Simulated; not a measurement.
# KVF3: one candidate structure, part 2 of 2

Aim: relax KVF3 from this start, structure reported for this formula (Pm-3m, No. 221), and see where it ends.

DFT r2SCAN, scalar-relativistic, plane waves, PAW. Earlier steps stand in the parts before.

**4. Changed: dispersion d3bj**

File input.yaml:

```yaml
crystal:
  lattice:
    - [4.131, 0.0, 0.0]
    - [0.0, 4.131, 0.0]
    - [0.0, 0.0, 4.131]
  atoms:
    - { symbol: K, position: [0.0, 0.0, 0.0] }
    - { symbol: V, position: [0.5, 0.5, 0.5], spin: 2.48 }
    - { symbol: F, position: [0.5, 0.5, 0.0] }
    - { symbol: F, position: [0.0, 0.5, 0.5] }
    - { symbol: F, position: [0.5, 0.0, 0.5] }
basis:
  ecutwfc: 500
kpoints:
  mp_grid: { grid: [8, 8, 8] }
hamiltonian:
  xc: r2scan
  dispersion: d3bj
scf:
  occupations: { method: gaussian, width: 0.02 }
output:
  forces: true
  eigenvalues: true
  stress: true
magnetization:
  spin_polarized: true
relax:
  adjacent_minimum: "off"
  f_tol: 0.01
  max_steps: 80
  cell: { stress_tol: 0.05 }
```

Launch:

```bash
$ dft run input.yaml --threads 1 --pin off --max-ram 2560MiB --backend cpu --events-out ev --progress --plain --runs-dir out
```

What it wrote:

```text
Warning: the engine holds no damping parameters fitted to this dispersion correction and functional, so the run takes those fitted to r2scan beside the three-body term, which d3bj leaves out (hamiltonian.dispersion, under Limitations)
Warning: RAYON_NUM_THREADS=1 ignored (pool sized by the plan → 1); use --threads N
Engine: dft, aarch64-unknown-linux-gnu
Pseudopotentials: kind: paw
Pseudopotential: K, paw, valence charge 9, recommended cutoff 500 eV (meta_gga), K.paw
Pseudopotential: V, paw, valence charge 13, recommended cutoff 500 eV (meta_gga), V.paw
Pseudopotential: F, paw, valence charge 7, recommended cutoff 500 eV (meta_gga), F.paw
Functional definition: r2SCAN
  parameter k0 = 0.174
  parameter k1 = 0.065
  parameter a1 = 4.9479
  exchange = r2scan_x(k0 = k0, k1 = k1, a1 = a1)
  correlation = r2scan_c
Crystal: 5 atoms, lattice volume = 70.496 Å³
Basis set: ecut = 500 eV, 1791 PW (Γ), exchange–correlation on 128×128×128 points (64 copies of the dense FFT grid, shifted against one another)
Bands: 28, of which v1, the nominal top of the filled ones, is band 22 counted from 1 (21 counted from 0)
Symmetry: 48 space group operations
Space group: Pm-3m (ITA 221), of the structure as read, at distance tolerance 4.1e-5 Å
Magnetic group: BNS 221.92 (UNI 1594), of the structure as read, at distance tolerance 4.1e-5 Å
k-points: 35 of 512
Non-local potential: K, projectors of the file, l = 0: 3, l = 1: 2, l = 2: 2
Non-local potential: V, projectors of the file, l = 0: 3, l = 1: 2, l = 2: 3, l = 3: 1
Non-local potential: F, projectors of the file, l = 0: 2, l = 1: 2, l = 2: 1
PAW form: soft (Blöchl's): semilocal exchange-correlation on the pseudo side does not see the compensation charge
PAW frozen core: K, regenerated for the run's functional (the file was generated under x = pbe(κ = 0.804, μ = 0.2195149727645171), c = pbe(β = 0.06672455060314922))
PAW frozen core: V, regenerated for the run's functional (the file was generated under x = pbe(κ = 0.804, μ = 0.2195149727645171), c = pbe(β = 0.06672455060314922))
PAW frozen core: F, regenerated for the run's functional (the file was generated under x = pbe(κ = 0.804, μ = 0.2195149727645171), c = pbe(β = 0.06672455060314922))
PAW one-centre angular grid: K, 302 points (default); XC on 160 Gauss nodes
PAW one-centre angular grid: V, 590 points (default); XC on 160 Gauss nodes
PAW one-centre angular grid: F, 302 points (default); XC on 160 Gauss nodes
Initial density: superposition of atomic densities (chi_scale 0.1, normalization cell, long waves kept (reshape's long-wave potential 0.00 eV rms))
Starting moments: Σ|m| = 2.48 μB on 1 of 5 sites
Initial wavefunctions: pseudopotential atomic-orbital guess
Functional: x = r2scan, c = r2scan; τ floored in thin density (d = 2e-4 eV/Å³)
SCF iter   1: F=—  HF=-6899.204686 eV  |F-HF|=—  |Δ(HF+E_count)|=         —  Δρ=1.21e-1 (↑1.21e-1 ↓7.84e-2)  dr2=2.28e1  dr2_τ=1.62e-1  dr2_m=9.18e-1  M=3.000 μB ∫|m|=3.089 μB  β_m=1.00  ethr=3.10e-3  ⟨swp⟩=6.4  Hψ=8267  notcnv=0
Mixer restart at iter 1: flushing history
preconditioner: auto → Resta (q_TF=auto, 2.513 Å⁻¹)  ε∞=4.5  [insulator: Δε(μ)=0.022 eV  Ē_g=13.619 eV  σ=0.020 eV  W_gap=0.50  n_scr=18 (ndim 8)  ℏωp=25.4 eV  f_vac=0.000  D(μ)=1.23/eV (n_scr^D=6)  ε∞_Penn≈4.5]
spin=Collinear: Resta preconditioning applied to the charge; magnetization (m = ρ↑ − ρ↓) channel mixes plain (no charge-response kernel on spin).
SCF iter   2: F=—  HF=-6896.300617 eV  |F-HF|=—  |Δ(HF+E_count)|=    2.90e0  Δρ=4.06e-2 (↑3.50e-2 ↓4.06e-2)  dr2=4.30e0  dr2_τ=6.18e-2  dr2_m=3.41e-2  M=3.000 μB ∫|m|=3.039 μB  β_m=1.00  ethr=3.10e-3  ⟨swp⟩=3.0  Hψ=4650  notcnv=0  defer=127  κ⁻¹=1.0e0(r=1)
SCF iter   3: F=—  HF=-6895.941582 eV  |F-HF|=—  |Δ(HF+E_count)|=   3.59e-1  Δρ=1.89e-2 (↑1.60e-2 ↓1.89e-2)  dr2=8.60e-1  dr2_τ=7.37e-3  dr2_m=6.50e-3  M=3.000 μB ∫|m|=3.030 μB  β_m=1.00  ethr=3.10e-3  ⟨swp⟩=3.0  Hψ=4285  notcnv=0  defer=133  κ⁻¹=3.9e-2(r=2)
SCF iter   4: F=—  HF=-6895.952284 eV  |F-HF|=—  |Δ(HF+E_count)|=   1.07e-2  Δρ=1.02e-2 (↑9.39e-3 ↓1.02e-2)  dr2=2.01e-1  dr2_τ=3.28e-3  dr2_m=3.56e-4  M=3.000 μB ∫|m|=3.035 μB  β_m=1.00  ethr=2.00e-3  ⟨swp⟩=2.8  Hψ=3866  notcnv=0  defer=127  κ⁻¹=6.4e-3(r=3)
SCF iter   5: F=—  HF=-6895.944956 eV  |F-HF|=—  |Δ(HF+E_count)|=         —  Δρ=4.27e-3 (↑3.90e-3 ↓4.27e-3)  dr2=2.89e-2  dr2_τ=8.18e-4  dr2_m=3.37e-4  M=3.000 μB ∫|m|=3.039 μB  β_m=1.00  ethr=4.67e-4  ⟨swp⟩=3.0  Hψ=4033  notcnv=0  defer=127
Mixer restart at iter 5: flushing history
SCF iter   6: F=—  HF=-6895.951288 eV  |F-HF|=—  |Δ(HF+E_count)|=   6.33e-3  Δρ=3.11e-3 (↑2.96e-3 ↓3.11e-3)  dr2=1.75e-2  dr2_τ=4.36e-4  dr2_m=2.26e-5  M=3.000 μB ∫|m|=3.038 μB  β_m=1.00  ethr=6.73e-5  ⟨swp⟩=2.0  Hψ=2288  notcnv=0  defer=127  κ⁻¹=1.0e0(r=1)
SCF iter   7: F=—  HF=-6895.959156 eV  |F-HF|=—  |Δ(HF+E_count)|=   7.87e-3  Δρ=7.20e-4 (↑5.36e-4 ↓7.20e-4)  dr2=8.91e-4  dr2_τ=2.41e-5  dr2_m=4.27e-5  M=3.000 μB ∫|m|=3.037 μB  β_m=1.00  ethr=4.07e-5  ⟨swp⟩=2.3  Hψ=3825  notcnv=0  defer=127  κ⁻¹=9.3e-3(r=2)
SCF iter   8: F=—  HF=-6895.959515 eV  |F-HF|=—  |Δ(HF+E_count)|=   3.59e-4  Δρ=3.89e-4 (↑3.54e-4 ↓3.89e-4)  dr2=1.84e-4  dr2_τ=8.22e-6  dr2_m=8.88e-7  M=3.000 μB ∫|m|=3.037 μB  β_m=1.00  ethr=2.07e-6  ⟨swp⟩=2.1  Hψ=3735  notcnv=0  defer=127  κ⁻¹=2.3e-3(r=3)
SCF iter   9: F=—  HF=-6895.959776 eV  |F-HF|=—  |Δ(HF+E_count)|=   2.61e-4  Δρ=1.59e-4 (↑1.57e-4 ↓1.59e-4)  dr2=2.62e-5  dr2_τ=1.43e-6  dr2_m=4.34e-7  M=3.000 μB ∫|m|=3.037 μB  β_m=1.00  ethr=4.28e-7  ⟨swp⟩=2.0  Hψ=3750  notcnv=0  defer=127  κ⁻¹=5.6e-4(r=4)
SCF iter  10: F=—  HF=-6895.959838 eV  |F-HF|=—  |Δ(HF+E_count)|=   6.22e-5  Δρ=6.97e-5 (↑6.97e-5 ↓6.50e-5)  dr2=5.61e-6  dr2_τ=2.68e-7  dr2_m=4.55e-8  M=3.000 μB ∫|m|=3.037 μB  β_m=1.00  ethr=6.10e-8  ⟨swp⟩=2.1  Hψ=3240  notcnv=0  defer=127  κ⁻¹=1.8e-4(r=5)
SCF iter  11: F=—  HF=-6895.959846 eV  |F-HF|=—  |Δ(HF+E_count)|=   7.86e-6  Δρ=2.49e-5 (↑2.45e-5 ↓2.49e-5)  dr2=1.38e-6  dr2_τ=3.58e-8  dr2_m=5.58e-9  M=3.000 μB ∫|m|=3.037 μB  β_m=1.00  ethr=1.31e-8  ⟨swp⟩=2.0  Hψ=3325  notcnv=0  defer=127  κ⁻¹=1.3e-5(r=6)
SCF iter  12: F=—  HF=-6895.959845 eV  |F-HF|=—  |Δ(HF+E_count)|=   4.79e-7  Δρ=1.14e-5 (↑1.10e-5 ↓1.14e-5)  dr2=3.38e-7  dr2_τ=6.80e-9  dr2_m=4.74e-9  M=3.000 μB ∫|m|=3.037 μB  β_m=1.00  ethr=3.21e-9  ⟨swp⟩=2.5  Hψ=3167  notcnv=0  defer=127  κ⁻¹=5.4e-6(r=7)
SCF iter  13: F=-6895.959846 eV  HF=-6895.959846 eV  |F-HF|=2.06e-8  |Δ(HF+E_count)|=   1.44e-7  Δρ=5.04e-6 (↑5.04e-6 ↓3.73e-6)  dr2=2.93e-8  dr2_τ=1.04e-9  dr2_m=1.07e-9  M=3.000 μB ∫|m|=3.037 μB  ethr=2.33e-10  ⟨swp⟩=8.9  Hψ=9410  notcnv=0
the search or the solves at the SCF's close seem to have found levels that the self-consistency loop had missed (the run counts 2). By its estimate they hold under 1e-12 electrons; where the run keeps them, the occupations were computed again with them
SCF 1 converged in 13 iterations: F = -6895.959846 eV  dr2 = 2.93e-8
relax step   1: F+E_penalty+E_count = -6895.95984565 eV  Δ(F+E_penalty+E_count) = +0.000e0 eV  max|allowed force component| = 7.497e-29 eV/Å  Δτ_max = 0.0000 Å  P = -1.173 GPa  Ω = 70.496 Å³  (13 SCF iters, dr2 threshold 1.00e-7 eV, accepted)
[... 16 lines left out ...]
relax step   2: F+E_penalty+E_count = -6895.96377988 eV  Δ(F+E_penalty+E_count) = -3.934e-3 eV  max|allowed force component| = 5.785e-30 eV/Å  Δτ_max = 0.0000 Å  P = -0.425 GPa  Ω = 69.817 Å³  energy of the carried Pulay correction = +5.353e-4 eV  (8 SCF iters, dr2 threshold 5.00e-7 eV, accepted)
[... 12 lines left out ...]
relax step   3: F+E_penalty+E_count = -6895.96457533 eV  Δ(F+E_penalty+E_count) = -7.955e-4 eV  max|allowed force component| = 8.204e-29 eV/Å  Δτ_max = 0.0000 Å  P = +0.011 GPa  Ω = 69.437 Å³  energy of the carried Pulay correction = +8.387e-4 eV  (7 SCF iters, dr2 threshold 4.51e-7 eV, accepted)
[... 16 lines left out ...]
relax step   4: F+E_penalty+E_count = -6895.96367881 eV  Δ(F+E_penalty+E_count) = +8.965e-4 eV  max|allowed force component| = 5.638e-29 eV/Å  Δτ_max = 0.0000 Å  P = +0.019 GPa  Ω = 69.437 Å³  stress off target by 1.95e-2 GPa  SCF on the basis re-selected at this cell (its energy is not comparable with the rows above)  (10 SCF iters)
basis re-selected at this cell: Δ(F+E_penalty+E_count) = +8.965e-4 eV, ΔP = +0.008 GPa vs the last step (what re-selecting the basis moved, of the pressure what is left beyond the Pulay correction that the steps carried, after the strain that the cell walked since its last selection, with what the two solves' SCF thresholds leave and, on support functions, any second-order correction that the steps lacked; it is no measure of the basis error at this ecutwfc). The dense FFT grid was sized anew with the basis: this SCF ran on 30×30×30 points, the steps before it on 32×32×32, so part of this shift can come from that change (see relax.cell in the input reference). This SCF's stress stands 1.95e-2 GPa from its target on what of the cell is left free (relax.cell.stress_tol is 5.00e-2 GPa) and its largest allowed force component is 5.64e-29 eV/Å (relax.f_tol is 1.00e-2 eV/Å): within both
SCF converged after 10 iterations
Stability not checked: this state was not tested for a lower state beside it, because the mixer in use, unlike msr1, does not test its closes by its own steps (another_mixer; see scf.mixing.algorithm and scf.lower_state_search)
Magnetization: 3.0000 μB (23.0000 up, 20.0000 down)
Absolute magnetization: 3.0353 μB (∫|ρ↑−ρ↓|, with the PAW one-centre terms)
Spin contamination: 0.0032 ħ² per cell (⟨S²⟩ above its minimum at these occupations)
Per-site moments (μB) at R_I (Å): [(0.0025903522120952946, 1.1988719395120175), (2.243657325449807, 0.847730478203216), (0.03433140700965415, 0.847730478203216), (0.034331407009654126, 0.847730478203216), (0.03433140700965451, 0.847730478203216)]
Free energy (F): -6895.963679 eV
Harris-Foulkes:  -6895.963679 eV  (|F-HF|=3.64e-12)
Internal energy: -6895.963679 eV  (E = F + TS)
E sigma→0 (E₀):  -6895.963679 eV
Fermi energy:    9.592353 eV
--- Per-component energies (eV) ---
  E_band       = -441.519374
  E_kinetic    = 1216.083479
  E_local      = -3671.243607  (includes V_loc(G=0)·N_el)
  E_nonlocal   = 195.281169
  E_hartree    = 1467.672009
  E_xc         = -498.230501
  E_vxc        = -718.631875  (∫ρ·V_xc dr)
  E_paw        = -2525.275581  (= ΣΔE_a)
  E_vpaw       = -447.424687  (= ΣTr[D̂ρ^β])
  E_aug_tail   = 0.003260  (compensation charges beyond the density's cutoff)
  E_vtau       = 49.068821  (kinetic-family band-sum trace: ∫τ·v_τ [+ j·A + Jᵃ·Aᵃ] dr)
  E_ewald      = -3079.289739
  E_disp       = -0.408028  (pairwise vdW)
  E_core_change = -0.556141  (= ΣΔE_core)
  E_smearing   = -0.000000  (= −TS)
  E_closure    = 0.000000  (closes the sum)
  Σ components = -6895.963679   (vs F -6895.963679, Δ=0.00e0)
--- Forces (eV/Å), atoms counted from 1 ---
  atom   1  K     -0.00000000     0.00000000     0.00000000
  atom   2  V      0.00000000    -0.00000000     0.00000000
  atom   3  F     -0.00000000    -0.00000000     0.00000000
  atom   4  F      0.00000000    -0.00000000     0.00000000
  atom   5  F      0.00000000     0.00000000     0.00000000
  max |Σ_I F_I| component: 1.18e-28 eV/Å
--- Stress (GPa, compression-positive) ---
        0.019463      -0.000000       0.000000
       -0.000000       0.019463      -0.000000
        0.000000      -0.000000       0.019463
  P = ⅓ Tr σ = 0.0195 GPa (0.195 kbar)
--- Band table (eV; the first three rows and the last of 70) ---
  k-point 0 ↑: bands = ["-58.4645", "-31.3859", "-31.3859", "-31.3859", "-24.0565", "-18.4746", "-18.0971", "-18.0971", "-6.7724", "-6.7724", "-6.7724", "0.6799", "0.6799", "0.6799", "1.9027", "1.9027", "1.9027", "2.1660", "2.1660", "2.1660", "7.6229", "7.6229", "7.6229", "10.3958", "10.8628", "10.8628", "13.4114", "13.4114"]
[... 3 lines left out ...]
--- Relaxed structure (3 steps of the walk, 3 accepted, 1 SCFs on fresh bases) ---
  F+E_penalty+E_count = -6895.96367881 eV   max|allowed force component| = 5.638e-29 eV/Å   (the final SCF, on the basis selected at the relaxed cell)
  cell:  # Å, volume = 69.4371 Å³
    - [4.1102083791671085, 6.419766481290786e-35, -1.6049416203226966e-34]
    - [6.419766481290786e-35, 4.1102083791671085, 0.0]
    - [-1.6049416203226966e-34, 0.0, 4.1102083791671085]
  atoms:
    - { symbol: K, position: [-1.1169709888741445e-36, 3.909398463877179e-36, -2.913837365084587e-37] }
    - { symbol: V, position: [0.49999999999999994, 0.49999999999999994, 0.49999999999999994] }
    - { symbol: F, position: [0.49999999999999994, 0.49999999999999994, -1.6997384623947632e-37] }
    - { symbol: F, position: [-1.1169709897857843e-36, 0.49999999999999994, 0.49999999999999994] }
    - { symbol: F, position: [0.49999999999999994, -7.041773630509441e-37, 0.49999999999999994] }
```

Wall time 71 s (1 thread of Arm Neoverse V2, shared host); peak memory 0.6 GiB.

```
    run     ending                                    energy change  pressure (GPa)  gap (eV)  abs. moment (μB)  force (eV/Å)  cycles  time
 step 3  converged                                                0             0.0      1.61              3.04          0.00       -  67 s
variant  converged  -81.1 meV/atom (offset of the dispersion model)             0.0      1.61              3.04          0.00       -  71 s
```

Changing the dispersion term moves the energy by -81.1 meV/atom, and the final volume goes from 70.30 to 69.44 Å³. The dispersion term adds attraction between atoms.

**5. Results**

The summary covers parts 1 to 2. Changes of volume or cell count from the first structure of part 1.

Formation energies count from the elements, computed with the same settings in runs not shown here.

```
                          quantity                                                                      value
                              cell  a = 4.127 Å, b = 4.127 Å, c = 4.127 Å, α = 90.00°, β = 90.00°, γ = 90.00°
                       space group                                                            Pm-3m (No. 221)
                            volume                                                              14.06 Å³/atom
                   gap on the mesh                                                                    1.61 eV
formation energy from the elements                                                             -3.089 eV/atom
                    largest moment                                                                    2.25 μB
```

**Reading.** The space group stayed Pm-3m, and from the first guess the volume went from 14.10 to 14.06 Å³/atom. With -3.09 eV/atom it lies under the elements, which doesn't yet make it stable against other compounds of them. Other magnetic orders or occupations could lie lower; they were not searched in full.

The gaps are Kohn-Sham values of a semilocal functional, not quasiparticle or optical gaps. Such gaps usually fall short of the measured ones.
